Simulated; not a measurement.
# C2H4AlFO: one molecule under many settings, part 2 of 2

Gaussian basis; the settings change from run to run. Earlier steps stand in the parts before.

## 7. r2SCAN50/cc-pVTZ

Options: atoms shaken by 0.03 Å, D4 dispersion.

in.yaml reads:

```yaml
crystal:
  periodic: [false, false, false]
  atoms:
    - {symbol: C, position_ang: [1.404622, -0.283071, -0.978092]}
    - {symbol: C, position_ang: [0.821241, -0.429155, 0.296762]}
    - {symbol: F, position_ang: [1.687595, -0.938091, 1.266587]}
    - {symbol: Al, position_ang: [-0.891945, 0.119927, 0.833465]}
    - {symbol: O, position_ang: [-1.809628, 0.765866, -0.489412]}
    - {symbol: H, position_ang: [0.761198, 0.097424, -1.690067]}
    - {symbol: H, position_ang: [2.382470, -0.562344, -1.170895]}
    - {symbol: H, position_ang: [-1.523186, 0.014275, 2.305439]}
    - {symbol: H, position_ang: [-2.729812, 1.084984, -0.335472]}
basis:
  gaussian: {orbitals: cc-pVTZ}
hamiltonian: {xc: {name: r2SCAN50}, dispersion: d4}
output: {forces: true}
```

On the command line:

```bash
$ dft run in.yaml --threads 2 --pin off --events-out ev --progress --plain --max-ram 4352MiB
```

The log of the run (excerpt; [...] marks lines left out):

```text
Functional definition: r2SCAN50
  name "r2SCAN50"
  cite "Bursch, Neugebauer, Ehlert & Grimme, J. Chem. Phys. 156, 134105 (2022) doi:10.1063/5.0086040"
  cite "Furness, Kaplan, Ning, Perdew & Sun, J. Phys. Chem. Lett. 11, 8208 (2020) doi:10.1021/acs.jpclett.0c02405"
  cite "Furness, Kaplan, Ning, Perdew & Sun, J. Phys. Chem. Lett. 11, 9248 (2020) doi:10.1021/acs.jpclett.0c03077"
  parent r2scan
[...]
1298 factors; their error is unknown
[...]
mean field -13496.78549028 eV, -495.9977183179 hartree, gradient 1.8e-5 eV, S^2 0.000000; 0 other end points of the search recorded, 0 dependent functions left out
[...]
reference -13496.78549820 eV, -495.9977186090 hartree; 23, 23 occupied and 187, 187 virtual orbitals, 1298 factors
Total energy: -13496.83596000 eV, -495.9995730461 hartree
Atom 0 at     1.404622    -0.283071    -0.978092 Å, force    -3.067215    -0.609443     5.766871 eV/Å
Atom 1 at     0.821241    -0.429155     0.296762 Å, force     4.674930    -0.510629    -3.143995 eV/Å
Atom 2 at     1.687595    -0.938091     1.266587 Å, force    -1.231911     0.574198    -1.046091 eV/Å
Atom 3 at    -0.891945     0.119927     0.833465 Å, force    -1.935948     0.678714    -0.236667 eV/Å
Atom 4 at    -1.809628     0.765866    -0.489412 Å, force    -1.353592     0.256803     1.260197 eV/Å
Atom 5 at     0.761198     0.097424    -1.690067 Å, force    -0.819131     0.650626    -1.463496 eV/Å
Atom 6 at     2.382470    -0.562344    -1.170895 Å, force     1.490262    -0.395607    -0.322313 eV/Å
Atom 7 at    -1.523186     0.014275     2.305439 Å, force     0.268846     0.033308    -0.457464 eV/Å
Atom 8 at    -2.729812     1.084984    -0.335472 Å, force     1.973759    -0.677970    -0.357041 eV/Å
Dipole moment:    -0.293896     0.148581    -0.088025 e Å
```

Run time: 4.2 s. Hardware: 2 threads of INTEL XEON PLATINUM 8581C at 2.30GHz, shared host; peak memory 0.52 GiB.

Largest force 6.560 eV/Å, dipole 1.64 D.

## 8. RPBE/6-31G

in.yaml reads:

```yaml
crystal:
  periodic: [false, false, false]
  atoms:
    - {symbol: C, position_ang: [1.372217, -0.280832, -0.938657]}
    - {symbol: C, position_ang: [0.879831, -0.398895, 0.287944]}
    - {symbol: F, position_ang: [1.680571, -0.932109, 1.251532]}
    - {symbol: Al, position_ang: [-0.920540, 0.137983, 0.823735]}
    - {symbol: O, position_ang: [-1.827500, 0.785620, -0.452188]}
    - {symbol: H, position_ang: [0.747598, 0.141508, -1.716195]}
    - {symbol: H, position_ang: [2.380831, -0.593500, -1.191985]}
    - {symbol: H, position_ang: [-1.498567, -0.004402, 2.286155]}
    - {symbol: H, position_ang: [-2.726040, 1.098227, -0.367442]}
basis:
  gaussian: {orbitals: 6-31G}
hamiltonian: {xc: {name: RPBE}}
output: {forces: true}
```

The command is unchanged.

The log of the run (excerpt; [...] marks lines left out):

```text
Functional definition: RPBE
  name "RPBE"
  cite "Hammer, Hansen & Nørskov, Phys. Rev. B 59, 7413 (1999) doi:10.1103/PhysRevB.59.7413"
  cite "Perdew, Burke & Ernzerhof, Phys. Rev. Lett. 77, 3865 (1996) doi:10.1103/PhysRevLett.77.3865"
[...]
671 factors; integrals over basis functions are off by at most 2.9e-4 eV
[...]
mean field -13496.62832305 eV, -495.9919425289 hartree, gradient 2.5e-5 eV, S^2 0.000000; 0 other end points of the search recorded, 0 dependent functions left out
[...]
reference -13496.62836436 eV, -495.9919440470 hartree; 23, 23 occupied and 34, 34 virtual orbitals, 671 factors
Total energy: -13496.62836436 eV, -495.9919440470 hartree
Atom 0 at     1.372217    -0.280832    -0.938657 Å, force     0.334551     0.178084    -1.240759 eV/Å
Atom 1 at     0.879831    -0.398895     0.287944 Å, force    -1.416699     0.635620    -0.443545 eV/Å
Atom 2 at     1.680571    -0.932109     1.251532 Å, force     1.414892    -1.003509     1.949972 eV/Å
Atom 3 at    -0.920540     0.137983     0.823735 Å, force     0.959621    -0.636787     1.151623 eV/Å
Atom 4 at    -1.827500     0.785620    -0.452188 Å, force    -0.209449     0.349522    -1.113980 eV/Å
Atom 5 at     0.747598     0.141508    -1.716195 Å, force    -0.110848     0.123893    -0.337986 eV/Å
Atom 6 at     2.380831    -0.593500    -1.191985 Å, force     0.315440    -0.082018    -0.138378 eV/Å
Atom 7 at    -1.498567    -0.004402     2.286155 Å, force    -0.207756    -0.035171     0.459472 eV/Å
Atom 8 at    -2.726040     1.098227    -0.367442 Å, force    -1.079753     0.470367    -0.286418 eV/Å
Dipole moment:    -0.377693     0.157973    -0.072505 e Å
```

Wall time 0.8 s (2 threads of INTEL XEON PLATINUM 8581C at 2.30GHz, shared host).

Largest force 2.610 eV/Å, dipole 2.00 D.

## 9. revPBE/def2-TZVPP

This run has a grid of angular degree 47, D4 dispersion.

Changes to in.yaml since step 8:

```diff
@@ -13,4 +13,3 @@
 basis:
-  gaussian: {orbitals: 6-31G}
-hamiltonian: {xc: {name: RPBE}}
-output: {forces: true}
+  gaussian: {orbitals: def2-TZVPP, final_grid: {core_spheres: 20, valence_spheres: 16, degree: 47}}
+hamiltonian: {xc: {name: revPBE}, dispersion: d4}
```

The command is unchanged.

The log of the run:

```text
Functional definition: revPBE
  name "revPBE"
  cite "Zhang & Yang, Phys. Rev. Lett. 80, 890 (1998) doi:10.1103/PhysRevLett.80.890"
  cite "Perdew, Burke & Ernzerhof, Phys. Rev. Lett. 77, 3865 (1996) doi:10.1103/PhysRevLett.77.3865"
  parameter kappa = 1.245
  parameter beta = 0.06672455060314922
  exchange = pbe_x(kappa = kappa, mu = beta*pi^2/3)
  correlation = pbe_c(beta = beta)
1172 factors; their error is unknown
mean field evaluation 1: about -13485.3620 eV, gradient 8.7e1 eV
mean field evaluation 2: about -13409.3074 eV, gradient 1.9e2 eV
mean field evaluation 4: about -13499.4809 eV, gradient 1.8e1 eV
mean field evaluation 8: about -13500.1552 eV, gradient 3.1e-1 eV
mean field evaluation 16: about -13500.1288 eV, gradient 1.3e-4 eV
mean field -13500.12875592 eV, -496.1205810641 hartree, gradient 3.5e-5 eV, S^2 0.000000; 0 other end points of the search recorded, 0 dependent functions left out
reference -13500.12881005 eV, -496.1205830535 hartree; 23, 23 occupied and 199, 199 virtual orbitals, 1172 factors
Total energy: -13500.60641772 eV, -496.1381348116 hartree
```

Wall time 2.2 s (2 threads of INTEL XEON PLATINUM 8581C at 2.30GHz, shared host).

## 10. wB97/def2-SVP

Set apart from the defaults: charge +1, multiplicity 2, a point charge of 0.50 e beside it, the search for lower states set to light.

Changes to in.yaml since step 9:

```diff
@@ -13,3 +13,7 @@
 basis:
-  gaussian: {orbitals: def2-TZVPP, final_grid: {core_spheres: 20, valence_spheres: 16, degree: 47}}
-hamiltonian: {xc: {name: revPBE}, dispersion: d4}
+  gaussian: {orbitals: def2-SVP, point_charges: [{charge: 0.50, position_ang: [5.955, 0.570, 0.732]}]}
+total_charge: 1
+magnetization: {spin_polarized: true, initial_magnetization: 1}
+hamiltonian: {xc: {name: wB97}}
+scf: {lower_state_search: light}
+output: {forces: true}
```

The command is unchanged.

The log of the run (excerpt; [...] marks lines left out):

```text
Functional definition: wB97
  name "wB97"
  cite "Chai & Head-Gordon, J. Chem. Phys. 128, 084106 (2008) doi:10.1063/1.2834918"
  cite "Becke, J. Chem. Phys. 107, 8554 (1997) doi:10.1063/1.475007"
[...]
  # The coefficients of nought are those of the uniform gas.
[...]
      + integral(e_c_pw_opposite_spin*poly(b97_u_opposite, 1, cos1, cos2, cos3, cos4))
1032 factors; their error is unknown
321 factors; integrals over basis functions are off by at most 2.0e-5 eV
[...]
mean field -13480.40211689 eV, -495.3956404508 hartree, gradient 2.7e-5 eV, S^2 0.753337; 2 other end points of the search recorded, 0 dependent functions left out
[...]
reference -13480.40210701 eV, -495.3956400880 hartree; 23, 22 occupied and 71, 72 virtual orbitals, 1032 factors
Total energy: -13480.40210701 eV, -495.3956400880 hartree
Atom 0 at     1.372217    -0.280832    -0.938657 Å, force     2.198595     0.076947    -3.793900 eV/Å
Atom 1 at     0.879831    -0.398895     0.287944 Å, force     0.150241    -1.488662     5.719969 eV/Å
Atom 2 at     1.680571    -0.932109     1.251532 Å, force    -1.263203     1.023480    -2.214618 eV/Å
Atom 3 at    -0.920540     0.137983     0.823735 Å, force    -2.674378     0.639205     1.185230 eV/Å
Atom 4 at    -1.827500     0.785620    -0.452188 Å, force     1.274153    -0.467304     0.086176 eV/Å
Atom 5 at     0.747598     0.141508    -1.716195 Å, force    -0.388185     0.247738    -0.483511 eV/Å
Atom 6 at     2.380831    -0.593500    -1.191985 Å, force     0.480805    -0.167288    -0.185658 eV/Å
Atom 7 at    -1.498567    -0.004402     2.286155 Å, force     0.485688    -0.110576    -0.222181 eV/Å
Atom 8 at    -2.726040     1.098227    -0.367442 Å, force    -0.487311     0.209633    -0.152621 eV/Å
Dipole moment:     0.344316    -0.036529    -0.480916 e Å
```

Run time: 11 s. Hardware: 2 threads of INTEL XEON PLATINUM 8581C at 2.30GHz, shared host.

Largest force 5.912 eV/Å, ⟨S²⟩ 0.753.

## 11. All runs side by side

| level | charge | multiplicity | geometry | functions | energy (eV) | time |
| --- | --- | --- | --- | --- | --- | --- |
| PBE0-DH/cc-pVTZ | 0 | 1 | scaled | 210 | -13490.267 | 9.5 s |
| B3LYP5/cc-pVTZ | 1 | 2 | scaled | 210 | -13502.440 | 13 s |
| HSE06/def2-TZVP | 0 | 3 | relaxed | 185 | -13488.781 | 8.5 s |
| wPBEh/pcseg-2 | 1 | 2 | relaxed | 210 | -13484.398 | 42 s |
| revPBE/def2-mTZVP | 0 | 1 | relaxed | 115 | -13499.476 | 0.6 s |
| r2SCAN50/cc-pVTZ | 0 | 1 | shaken | 210 | -13496.836 | 4.2 s |
| RPBE/6-31G | 0 | 1 | relaxed | 57 | -13496.628 | 0.8 s |
| revPBE/def2-TZVPP | 0 | 1 | relaxed | 222 | -13500.606 | 2.2 s |
| wB97/def2-SVP | 1 | 2 | relaxed, point charge | 94 | -13480.402 | 11 s |

## 12. Results

What follows sums up all 2 parts.

| quantity | value |
| --- | --- |
| runs | 9 |
| quickest | revPBE/def2-mTZVP, 0.6 s |
| slowest | wPBEh/pcseg-2, 42 s |
| spread of total energies, same state and geometry | 4.0 eV |
| dipole, same state and geometry | 1.81 to 2.00 D |

wPBEh/pcseg-2 took 70 times as long as revPBE/def2-mTZVP. The jobs differ in tasks and options as well as level. The totals spread over 4 eV; they can't be compared across methods or bases. At the PBE0-D4/def2-TZVP geometry and in the same state, runs without warnings or point charges leave forces up to 2.61 eV/Å (RPBE/6-31G), against 6.6 eV/Å where the atoms were moved.

Hardware used for the timed runs behind this: 2 threads of Intel Xeon Platinum 8581C. The machines were shared, and the program was a development build.
